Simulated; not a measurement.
**BClH2S2: single points with varied inputs**

How do the results and run time of BClH2S2 respond when the settings are drawn wide?

Computed with an electronic-structure code, Gaussian basis. Level: the settings change from run to run.

### Step 1. The relaxed structure

The geometry comes from an earlier relaxation with PBE0-D4 in a triple-zeta def2 set; it is a stationary point.

6 atoms, charge 0, spin multiplicity 1.

Atoms are counted from 1 here; the program's logs count them from 0.

Bond lengths: S1–B2 1.795 Å, S1–H5 1.343 Å, B2–S3 1.795 Å, B2–Cl4 1.755 Å, S3–H6 1.344 Å. Angles: B2–S1–H5 96.6°, S1–B2–S3 121.3°, S1–B2–Cl4 121.9°, S3–B2–Cl4 116.8°, B2–S3–H6 96.9°.

### Step 2. r2SCAN0/def2-TZVP

Set apart from the defaults: atoms shaken by 0.08 Å, D3(BJ) with three-body dispersion.

Contents of in.yaml:

```yaml
crystal:
  periodic: [false, false, false]
  atoms:
    - {symbol: S, position_ang: [-0.267191, 1.270267, -0.620543]}
    - {symbol: B, position_ang: [-0.070745, -0.395603, -0.087871]}
    - {symbol: S, position_ang: [1.103554, -1.113520, 1.213398]}
    - {symbol: Cl, position_ang: [-1.174606, -1.614592, -0.583090]}
    - {symbol: H, position_ang: [-1.345570, 1.141957, -1.277785]}
    - {symbol: H, position_ang: [1.633753, 0.303390, 1.270890]}
basis:
  gaussian: {orbitals: def2-TZVP}
hamiltonian: {xc: {name: r2SCAN0}, dispersion: d3bjatm}
output: {forces: true}
```

Command:

```bash
dft run in.yaml --threads 4 --pin off --events-out ev --progress --plain --max-ram 10444MiB
```

Standard output, cut to the lines that bear on the results:

```text
Functional definition: r2SCAN0
  name "r2SCAN0"
  cite "Bursch, Neugebauer, Ehlert & Grimme, J. Chem. Phys. 156, 134105 (2022) doi:10.1063/5.0086040"
  cite "Furness, Kaplan, Ning, Perdew & Sun, J. Phys. Chem. Lett. 11, 8208 (2020) doi:10.1021/acs.jpclett.0c02405"
  cite "Furness, Kaplan, Ning, Perdew & Sun, J. Phys. Chem. Lett. 11, 9248 (2020) doi:10.1021/acs.jpclett.0c03077"
  parent r2scan
[...]
1067 factors; their error is unknown
[...]
mean field -34902.55874592 eV, -1282.6453761085 hartree, gradient 3.6e-5 eV, S^2 0.000000; 0 other end points of the search recorded, 0 dependent functions left out
[...]
reference -34902.55875352 eV, -1282.6453763877 hartree; 28, 28 occupied and 126, 126 virtual orbitals, 1067 factors
Total energy: -34902.61891952 eV, -1282.6475874476 hartree
Atom 0 at    -0.267191     1.270267    -0.620543 Å, force     2.329158     1.134815     1.181792 eV/Å
Atom 1 at    -0.070745    -0.395603    -0.087871 Å, force     0.631711    -1.602985     1.695124 eV/Å
Atom 2 at     1.103554    -1.113520     1.213398 Å, force     0.334716     4.659808    -1.392861 eV/Å
Atom 3 at    -1.174606    -1.614592    -0.583090 Å, force    -0.926280    -0.749940    -0.716132 eV/Å
Atom 4 at    -1.345570     1.141957    -1.277785 Å, force    -1.807204    -0.465465    -1.150077 eV/Å
Atom 5 at     1.633753     0.303390     1.270890 Å, force    -0.562101    -2.976233     0.382155 eV/Å
Dipole moment:    -0.062291     0.260698    -0.100345 e Å
```

Run time: 3.4 s. Hardware: 4 threads of Arm Neoverse V1, shared host.

Largest force 4.875 eV/Å, dipole 1.37 D.

### Step 3. B3LYP/aug-cc-pVTZ

Options: density fitting with cc-pVTZ-jkfit, a grid of angular degree 23.

Contents of in.yaml:

```yaml
crystal:
  periodic: [false, false, false]
  atoms:
    - {symbol: S, position_ang: [-0.171343, 1.324810, -0.600054]}
    - {symbol: B, position_ang: [-0.129250, -0.364588, 0.006225]}
    - {symbol: S, position_ang: [1.125680, -0.907553, 1.168937]}
    - {symbol: Cl, position_ang: [-1.305650, -1.563576, -0.503952]}
    - {symbol: H, position_ang: [-1.247507, 1.179379, -1.389828]}
    - {symbol: H, position_ang: [1.770271, 0.267427, 1.272573]}
basis:
  gaussian: {orbitals: aug-cc-pVTZ, fitting: {mean_field: cc-pVTZ-jkfit}, final_grid: {core_spheres: 8, valence_spheres: 7, degree: 23}}
hamiltonian: {xc: {name: B3LYP}}
output: {forces: true}
```

The command is unchanged.

Standard output, cut to the lines that bear on the results:

```text
Functional definition: B3LYP
  name "B3LYP"
  cite "Stephens, Devlin, Chabalowski & Frisch, J. Phys. Chem. 98, 11623 (1994) doi:10.1021/j100096a001"
  cite "Becke, Phys. Rev. A 38, 3098 (1988) doi:10.1103/PhysRevA.38.3098"
  cite "Lee, Yang & Parr, Phys. Rev. B 37, 785 (1988) doi:10.1103/PhysRevB.37.785"
  cite "Vosko, Wilk & Nusair, Can. J. Phys. 58, 1200 (1980) doi:10.1139/p80-159"
[...]
502 factors; integrals over basis functions are off by at most 7.2e-1 eV
[...]
mean field -34908.24538554 eV, -1282.8543562601 hartree, gradient 2.0e-5 eV, S^2 0.000000; 0 other end points of the search recorded, 0 dependent functions left out
[...]
reference -34908.24566573 eV, -1282.8543665570 hartree; 28, 28 occupied and 214, 214 virtual orbitals, 502 factors
Total energy: -34908.24566573 eV, -1282.8543665570 hartree
Atom 0 at    -0.171343     1.324810    -0.600054 Å, force     0.009243     0.226027    -0.069563 eV/Å
Atom 1 at    -0.129250    -0.364588     0.006225 Å, force     0.042793     0.030437     0.023022 eV/Å
Atom 2 at     1.125680    -0.907553     1.168937 Å, force     0.159332    -0.099889     0.158131 eV/Å
Atom 3 at    -1.305650    -1.563576    -0.503952 Å, force    -0.228595    -0.236626    -0.097902 eV/Å
Atom 4 at    -1.247507     1.179379    -1.389828 Å, force    -0.049228     0.041877    -0.052559 eV/Å
Atom 5 at     1.770271     0.267427     1.272573 Å, force     0.066455     0.038173     0.038871 eV/Å
Dipole moment:     0.040992     0.216790    -0.041652 e Å
```

Run time: 2.1 s. Hardware: 4 threads of Arm Neoverse V1, shared host.

Largest force 0.343 eV/Å, dipole 1.08 D.

### Step 4. B3LYP/aug-cc-pVDZ

Options: high accuracy.

Changes to in.yaml since step 3:

```diff
@@ -10,4 +10,5 @@
 basis:
-  gaussian: {orbitals: aug-cc-pVTZ, fitting: {mean_field: cc-pVTZ-jkfit}, final_grid: {core_spheres: 8, valence_spheres: 7, degree: 23}}
+  gaussian: {orbitals: aug-cc-pVDZ}
 hamiltonian: {xc: {name: B3LYP}}
+accuracy: high
 output: {forces: true}
```

The command is unchanged.

Standard output, cut to the lines that bear on the results:

```text
Functional definition: B3LYP
  name "B3LYP"
  cite "Stephens, Devlin, Chabalowski & Frisch, J. Phys. Chem. 98, 11623 (1994) doi:10.1021/j100096a001"
  cite "Becke, Phys. Rev. A 38, 3098 (1988) doi:10.1103/PhysRevA.38.3098"
  cite "Lee, Yang & Parr, Phys. Rev. B 37, 785 (1988) doi:10.1103/PhysRevB.37.785"
  cite "Vosko, Wilk & Nusair, Can. J. Phys. 58, 1200 (1980) doi:10.1139/p80-159"
[...]
2468 factors; integrals over basis functions are off by at most 3.5e-9 eV
[...]
mean field -34906.90230676 eV, -1282.8049990251 hartree, gradient 9.7e-8 eV, S^2 0.000000; 0 other end points of the search recorded, 0 dependent functions left out
[...]
reference -34906.90234596 eV, -1282.8050004659 hartree; 28, 28 occupied and 94, 94 virtual orbitals, 2468 factors
Total energy: -34906.90234596 eV, -1282.8050004659 hartree
Atom 0 at    -0.171343     1.324810    -0.600054 Å, force     0.237275     0.462928     0.027831 eV/Å
Atom 1 at    -0.129250    -0.364588     0.006225 Å, force     0.074303     0.062304     0.036769 eV/Å
Atom 2 at     1.125680    -0.907553     1.168937 Å, force     0.169608    -0.432190     0.278959 eV/Å
Atom 3 at    -1.305650    -1.563576    -0.503952 Å, force    -0.402340    -0.405760    -0.175948 eV/Å
Atom 4 at    -1.247507     1.179379    -1.389828 Å, force    -0.287506     0.010060    -0.227557 eV/Å
Atom 5 at     1.770271     0.267427     1.272573 Å, force     0.208659     0.302658     0.059945 eV/Å
Dipole moment:     0.038870     0.221504    -0.044907 e Å
```

Run time: 6 s. Hardware: 4 threads of Arm Neoverse V1, shared host; peak memory 0.56 GiB.

Largest force 0.598 eV/Å, dipole 1.10 D.

### Step 5. revPBE/aug-cc-pVDZ

This run has atoms shaken by 0.15 Å, finite nuclei, D3(BJ) with three-body dispersion.

Contents of in.yaml:

```yaml
crystal:
  periodic: [false, false, false]
  atoms:
    - {symbol: S, position_ang: [-0.147806, 1.221684, -0.462992]}
    - {symbol: B, position_ang: [-0.030794, -0.122394, 0.116271]}
    - {symbol: S, position_ang: [1.231605, -1.144052, 1.057409]}
    - {symbol: Cl, position_ang: [-1.460504, -1.613213, -0.114527]}
    - {symbol: H, position_ang: [-1.199532, 0.989912, -1.557370]}
    - {symbol: H, position_ang: [1.831013, 0.001992, 1.189414]}
basis:
  gaussian: {orbitals: aug-cc-pVDZ, nuclear_model: gaussian}
hamiltonian: {xc: {name: revPBE}, dispersion: d3bjatm}
output: {forces: true}
```

Same command.

Standard output, cut to the lines that bear on the results:

```text
Functional definition: revPBE
  name "revPBE"
  cite "Zhang & Yang, Phys. Rev. Lett. 80, 890 (1998) doi:10.1103/PhysRevLett.80.890"
  cite "Perdew, Burke & Ernzerhof, Phys. Rev. Lett. 77, 3865 (1996) doi:10.1103/PhysRevLett.77.3865"
[...]
1324 factors; their error is unknown
[...]
mean field -34895.85307583 eV, -1282.3989472778 hartree, gradient 2.3e-5 eV, S^2 0.000000; 0 other end points of the search recorded, 0 dependent functions left out
[...]
reference -34895.85316260 eV, -1282.3989504666 hartree; 28, 28 occupied and 94, 94 virtual orbitals, 1324 factors
Total energy: -34896.29996005 eV, -1282.4153699702 hartree
Atom 0 at    -0.147806     1.221684    -0.462992 Å, force    -2.566520    14.396912    -7.947798 eV/Å
Atom 1 at    -0.030794    -0.122394     0.116271 Å, force    -0.148132   -17.877008     6.125440 eV/Å
Atom 2 at     1.231605    -1.144052     1.057409 Å, force    -1.499727     0.141478    -0.577597 eV/Å
Atom 3 at    -1.460504    -1.613213    -0.114527 Å, force     0.908129     1.542909    -0.182665 eV/Å
Atom 4 at    -1.199532     0.989912    -1.557370 Å, force     1.526457     0.324471     1.996159 eV/Å
Atom 5 at     1.831013     0.001992     1.189414 Å, force     1.779793     1.471239     0.586460 eV/Å
Dipole moment:     0.230376     0.651618    -0.187340 e Å
```

Run time: 1.5 s. Hardware: 4 threads of Arm Neoverse V1, shared host.

Largest force 18.898 eV/Å, dipole 3.44 D.

### Step 6. PBE-QIDH/6-31G

Set apart from the defaults: atoms shaken by 0.03 Å, high accuracy, the search for lower states set to light.

Contents of in.yaml:

```yaml
crystal:
  periodic: [false, false, false]
  atoms:
    - {symbol: S, position_ang: [-0.149252, 1.335725, -0.614718]}
    - {symbol: B, position_ang: [-0.150940, -0.369862, -0.013026]}
    - {symbol: S, position_ang: [1.110549, -0.923369, 1.137051]}
    - {symbol: Cl, position_ang: [-1.301579, -1.594506, -0.493880]}
    - {symbol: H, position_ang: [-1.268892, 1.168709, -1.381388]}
    - {symbol: H, position_ang: [1.737621, 0.257193, 1.250132]}
basis:
  gaussian: {orbitals: 6-31G}
hamiltonian: {xc: {name: PBE-QIDH}}
accuracy: high
scf: {lower_state_search: light}
output: {forces: true}
```

The command is unchanged.

Standard output, cut to the lines that bear on the results:

```text
Functional definition: PBE-QIDH
  name "PBE-QIDH"
  cite "Brémond, Sancho-García, Pérez-Jiménez & Adamo, J. Chem. Phys. 141, 031101 (2014) doi:10.1063/1.4890314"
  cite "Perdew, Burke & Ernzerhof, Phys. Rev. Lett. 77, 3865 (1996) doi:10.1103/PhysRevLett.77.3865"
[...]
1208 factors; integrals over basis functions are off by at most 3.5e-9 eV
[...]
mean field -34874.44078829 eV, -1281.6120602247 hartree, gradient 1.5e-8 eV, S^2 0.000000; 0 other end points of the search recorded, 0 dependent functions left out
16 core orbitals not correlated: weight in the atoms' cores, before any rotation towards them, 1.000 or more for the frozen orbitals, at most 0.000 for the correlated occupied ones
reference -34874.44078912 eV, -1281.6120602551 hartree; 12, 12 occupied and 24, 24 virtual orbitals, 1208 factors
second order -6.55702749 eV of doubles, -0.00000000 eV of singles
[...]
Total energy: -34876.62646495 eV, -1281.6923823603 hartree
Atom 0 at    -0.149252     1.335725    -0.614718 Å, force    -0.438688     0.111638    -0.321730 eV/Å
Atom 1 at    -0.150940    -0.369862    -0.013026 Å, force     0.657503     0.244749     0.330330 eV/Å
Atom 2 at     1.110549    -0.923369     1.137051 Å, force     0.306600    -0.523688     0.442528 eV/Å
Atom 3 at    -1.301579    -1.594506    -0.493880 Å, force    -1.017572    -0.666648    -0.533555 eV/Å
Atom 4 at    -1.268892     1.168709    -1.381388 Å, force     0.021660     0.340929    -0.114167 eV/Å
Atom 5 at     1.737621     0.257193     1.250132 Å, force     0.470496     0.493021     0.196594 eV/Å
Dipole moment:    -0.000837     0.317576    -0.092966 e Å
```

Wall time 4.2 s (4 threads of Arm Neoverse V1, shared host).

Largest force 1.328 eV/Å, dipole 1.59 D.

### Step 7. PBE-QIDH/aug-pcseg-2

This run has multiplicity 3, coordinates scaled by 0.92, the search for lower states set to light.

Contents of in.yaml:

```yaml
crystal:
  periodic: [false, false, false]
  atoms:
    - {symbol: S, position_ang: [-0.157636, 1.218826, -0.552050]}
    - {symbol: B, position_ang: [-0.118910, -0.335421, 0.005727]}
    - {symbol: S, position_ang: [1.035626, -0.834948, 1.075422]}
    - {symbol: Cl, position_ang: [-1.201198, -1.438490, -0.463635]}
    - {symbol: H, position_ang: [-1.147706, 1.085029, -1.278642]}
    - {symbol: H, position_ang: [1.628649, 0.246032, 1.170767]}
basis:
  gaussian: {orbitals: aug-pcseg-2}
magnetization: {spin_polarized: true, initial_magnetization: 2}
hamiltonian: {xc: {name: PBE-QIDH}}
scf: {lower_state_search: light}
output: {forces: true}
```

Same command.

Standard output, cut to the lines that bear on the results:

```text
Functional definition: PBE-QIDH
  name "PBE-QIDH"
  cite "Brémond, Sancho-García, Pérez-Jiménez & Adamo, J. Chem. Phys. 141, 031101 (2014) doi:10.1063/1.4890314"
  cite "Perdew, Burke & Ernzerhof, Phys. Rev. Lett. 77, 3865 (1996) doi:10.1103/PhysRevLett.77.3865"
[...]
1538 factors; integrals over basis functions are off by at most 7.8e-4 eV
[...]
mean field -34873.69999995 eV, -1281.5848367554 hartree, gradient 8.3e-6 eV, S^2 2.021843; 4 other end points of the search recorded, 0 dependent functions left out
16 core orbitals not correlated: weight in the atoms' cores, before any rotation towards them, 1.000 or more for the frozen orbitals, at most 0.000 for the correlated occupied ones
reference -34873.70002077 eV, -1281.5848375206 hartree; 13, 11 occupied and 213, 215 virtual orbitals, 1538 factors
second order -19.62236212 eV of doubles, -0.00000000 eV of singles
[...]
Total energy: -34880.24080815 eV, -1281.8252070231 hartree
Atom 0 at    -0.157636     1.218826    -0.552050 Å, force     3.045776     5.537434     0.495342 eV/Å
Atom 1 at    -0.118910    -0.335421     0.005727 Å, force     0.031120    -0.765758     0.284200 eV/Å
Atom 2 at     1.035626    -0.834948     1.075422 Å, force     2.118657    -3.617442     2.879831 eV/Å
Atom 3 at    -1.201198    -1.438490    -0.463635 Å, force    -4.254327    -4.056959    -1.939665 eV/Å
Atom 4 at    -1.147706     1.085029    -1.278642 Å, force    -2.955366    -0.096885    -2.271660 eV/Å
Atom 5 at     1.628649     0.246032     1.170767 Å, force     2.014140     2.999609     0.551952 eV/Å
Dipole moment:     0.143473     0.663782    -0.113477 e Å
```

Run time: 46 s. Hardware: 4 threads of Arm Neoverse V1, shared host; peak memory 1.3 GiB.

Largest force 6.339 eV/Å, dipole 3.31 D, ⟨S²⟩ 2.022.

### Step 8. RPBE/def2-TZVPD

Options: D3(BJ) dispersion, relativity set to scalar, high accuracy.

Contents of in.yaml:

```yaml
crystal:
  periodic: [false, false, false]
  atoms:
    - {symbol: S, position_ang: [-0.171343, 1.324810, -0.600054]}
    - {symbol: B, position_ang: [-0.129250, -0.364588, 0.006225]}
    - {symbol: S, position_ang: [1.125680, -0.907553, 1.168937]}
    - {symbol: Cl, position_ang: [-1.305650, -1.563576, -0.503952]}
    - {symbol: H, position_ang: [-1.247507, 1.179379, -1.389828]}
    - {symbol: H, position_ang: [1.770271, 0.267427, 1.272573]}
basis:
  gaussian: {orbitals: def2-TZVPD}
hamiltonian: {xc: {name: RPBE}, dispersion: d3bj, pseudopotentials: {relativity: scalar}}
accuracy: high
output: {forces: true}
```

Same command.

Standard output, cut to the lines that bear on the results:

```text
Functional definition: RPBE
  name "RPBE"
  cite "Hammer, Hansen & Nørskov, Phys. Rev. B 59, 7413 (1999) doi:10.1103/PhysRevB.59.7413"
  cite "Perdew, Burke & Ernzerhof, Phys. Rev. Lett. 77, 3865 (1996) doi:10.1103/PhysRevLett.77.3865"
[...]
3070 factors; integrals over basis functions are off by at most 3.9e-9 eV
[...]
mean field -34990.31110699 eV, -1285.8702158971 hartree, gradient 2.0e-8 eV, S^2 0.000000; 0 other end points of the search recorded, 0 dependent functions left out
[...]
reference -34990.31111296 eV, -1285.8702161166 hartree; 28, 28 occupied and 165, 165 virtual orbitals, 3070 factors
Total energy: -34991.42809796 eV, -1285.9112645582 hartree
Relativity: scalar
Atom 0 at    -0.171343     1.324810    -0.600054 Å, force     0.244540     0.134564     0.144955 eV/Å
Atom 1 at    -0.129250    -0.364588     0.006225 Å, force     0.002035     0.063235    -0.019896 eV/Å
Atom 2 at     1.125680    -0.907553     1.168937 Å, force    -0.051815    -0.262470     0.048714 eV/Å
Atom 3 at    -1.305650    -1.563576    -0.503952 Å, force    -0.095401    -0.116797    -0.034735 eV/Å
Atom 4 at    -1.247507     1.179379    -1.389828 Å, force    -0.203533    -0.053079    -0.140647 eV/Å
Atom 5 at     1.770271     0.267427     1.272573 Å, force     0.104175     0.234546     0.001610 eV/Å
Dipole moment:     0.040327     0.206724    -0.038752 e Å
```

Wall time 9.5 s (4 threads of Arm Neoverse V1, shared host); peak memory 0.83 GiB.

Largest force 0.315 eV/Å, dipole 1.03 D.

### Step 9. BHLYP/aug-cc-pVDZ

Set apart from the defaults: a grid of angular degree 11, D4 dispersion.

Changes to in.yaml since step 8:

```diff
@@ -10,5 +10,4 @@
 basis:
-  gaussian: {orbitals: def2-TZVPD}
-hamiltonian: {xc: {name: RPBE}, dispersion: d3bj, pseudopotentials: {relativity: scalar}}
-accuracy: high
+  gaussian: {orbitals: aug-cc-pVDZ, final_grid: {core_spheres: 5, valence_spheres: 4, degree: 11}}
+hamiltonian: {xc: {name: BHLYP}, dispersion: d4}
 output: {forces: true}
```

The command is unchanged.

Standard output, cut to the lines that bear on the results:

```text
Functional definition: BHLYP
  name "BHLYP"
  cite "Becke, J. Chem. Phys. 98, 1372 (1993) doi:10.1063/1.464304"
  cite "Becke, Phys. Rev. A 38, 3098 (1988) doi:10.1103/PhysRevA.38.3098"
  cite "Lee, Yang & Parr, Phys. Rev. B 37, 785 (1988) doi:10.1103/PhysRevB.37.785"
[...]
1224 factors; integrals over basis functions are off by at most 1.0e-3 eV
[...]
mean field -34905.11696138 eV, -1282.7393887928 hartree, gradient 1.1e-5 eV, S^2 0.000000; 0 other end points of the search recorded, 0 dependent functions left out
[...]
reference -34905.11715977 eV, -1282.7393960832 hartree; 28, 28 occupied and 94, 94 virtual orbitals, 1224 factors
Total energy: -34905.37621557 eV, -1282.7489162085 hartree
Atom 0 at    -0.171343     1.324810    -0.600054 Å, force    -0.021975     0.157026    -0.070471 eV/Å
Atom 1 at    -0.129250    -0.364588     0.006225 Å, force     0.110514     0.048034     0.069849 eV/Å
Atom 2 at     1.125680    -0.907553     1.168937 Å, force     0.164506    -0.071209     0.152428 eV/Å
Atom 3 at    -1.305650    -1.563576    -0.503952 Å, force    -0.238138    -0.194556    -0.119622 eV/Å
Atom 4 at    -1.247507     1.179379    -1.389828 Å, force    -0.043663     0.045853    -0.049579 eV/Å
Atom 5 at     1.770271     0.267427     1.272573 Å, force     0.028755     0.014851     0.017395 eV/Å
Dipole moment:     0.036078     0.230725    -0.050215 e Å
```

Wall time 1.4 s (4 threads of Arm Neoverse V1, shared host).

Largest force 0.330 eV/Å, dipole 1.15 D.

### Step 10. PBE0/pcseg-2

Set apart from the defaults: atoms shaken by 0.08 Å, density fitting with def2-universal-jkfit, the search for lower states set to full.

Contents of in.yaml:

```yaml
crystal:
  periodic: [false, false, false]
  atoms:
    - {symbol: S, position_ang: [-0.285537, 1.526143, -0.616468]}
    - {symbol: B, position_ang: [-0.120550, -0.373712, 0.084992]}
    - {symbol: S, position_ang: [1.212282, -0.791159, 1.095623]}
    - {symbol: Cl, position_ang: [-1.337705, -1.675616, -0.595543]}
    - {symbol: H, position_ang: [-1.241047, 1.236407, -1.425096]}
    - {symbol: H, position_ang: [1.812541, 0.292993, 1.250522]}
basis:
  gaussian: {orbitals: pcseg-2, fitting: {mean_field: def2-universal-jkfit}}
hamiltonian: {xc: {name: PBE0}}
scf: {lower_state_search: full}
output: {forces: true}
```

The command is unchanged.

Standard output, cut to the lines that bear on the results:

```text
Functional definition: PBE0
  name "PBE0"
  cite "Adamo & Barone, J. Chem. Phys. 110, 6158 (1999) doi:10.1063/1.478522"
  cite "Perdew, Burke & Ernzerhof, Phys. Rev. Lett. 77, 3865 (1996) doi:10.1103/PhysRevLett.77.3865"
  parent pbe
[...]
495 factors; integrals over basis functions are off by at most 1.1e0 eV
[...]
mean field -34893.40139763 eV, -1282.3088497659 hartree, gradient 4.1e-5 eV, S^2 0.000000; 0 other end points of the search recorded, 0 dependent functions left out
[...]
reference -34893.40142559 eV, -1282.3088507936 hartree; 28, 28 occupied and 132, 132 virtual orbitals, 495 factors
Total energy: -34893.40142559 eV, -1282.3088507936 hartree
Atom 0 at    -0.285537     1.526143    -0.616468 Å, force     1.383682    -2.354179     2.101341 eV/Å
Atom 1 at    -0.120550    -0.373712     0.084992 Å, force    -2.315204     1.813085    -2.899460 eV/Å
Atom 2 at     1.212282    -0.791159     1.095623 Å, force    -0.692100    -3.877703     0.622752 eV/Å
Atom 3 at    -1.337705    -1.675616    -0.595543 Å, force     1.773701     1.793043     1.147246 eV/Å
Atom 4 at    -1.241047     1.236407    -1.425096 Å, force    -1.344106    -0.369048    -1.092502 eV/Å
Atom 5 at     1.812541     0.292993     1.250522 Å, force     1.194027     2.994802     0.120622 eV/Å
Dipole moment:     0.210329     0.147096     0.105367 e Å
```

Wall time 1.3 s (4 threads of Arm Neoverse V1, shared host).

Largest force 4.130 eV/Å, dipole 1.33 D.

### Step 11. The runs in one table

```tsv
level	charge	multiplicity	geometry	functions	energy (eV)	time
r2SCAN0/def2-TZVP	0	1	shaken	154	-34902.619	3.4 s
B3LYP/aug-cc-pVTZ	0	1	relaxed	242	-34908.246	2.1 s
B3LYP/aug-cc-pVDZ	0	1	relaxed	122	-34906.902	6 s
revPBE/aug-cc-pVDZ	0	1	shaken	122	-34896.300	1.5 s
PBE-QIDH/6-31G	0	1	shaken	52	-34876.626	4.2 s
PBE-QIDH/aug-pcseg-2	0	3	scaled	242	-34880.241	46 s
RPBE/def2-TZVPD	0	1	relaxed	193	-34991.428	9.5 s
BHLYP/aug-cc-pVDZ	0	1	relaxed	122	-34905.376	1.4 s
PBE0/pcseg-2	0	1	shaken	160	-34893.401	1.3 s
```

### Step 12. What came out

| quantity | value |
| --- | --- |
| runs | 9 |
| quickest | PBE0/pcseg-2, 1.3 s |
| slowest | PBE-QIDH/aug-pcseg-2, 46 s |
| spread of total energies, same state and geometry | 86.1 eV |
| dipole, same state and geometry | 1.03 to 1.15 D |

PBE-QIDH/aug-pcseg-2 took 35 times as long as PBE0/pcseg-2. The jobs differ in tasks and options as well as level. The totals spread over 86 eV; they can't be compared across methods or bases. Some of these runs are scalar-relativistic and others not, which shifts the totals of all-electron atoms past neon by eV; core potentials, where a basis has them, take the core out of the total altogether. At the PBE0-D4/def2-TZVP geometry and in the same state, runs without warnings or point charges leave forces up to 0.60 eV/Å (B3LYP/aug-cc-pVDZ), against 18.9 eV/Å where the atoms were moved. At that geometry and state the dipole changes by 12 % between the lowest and highest value.
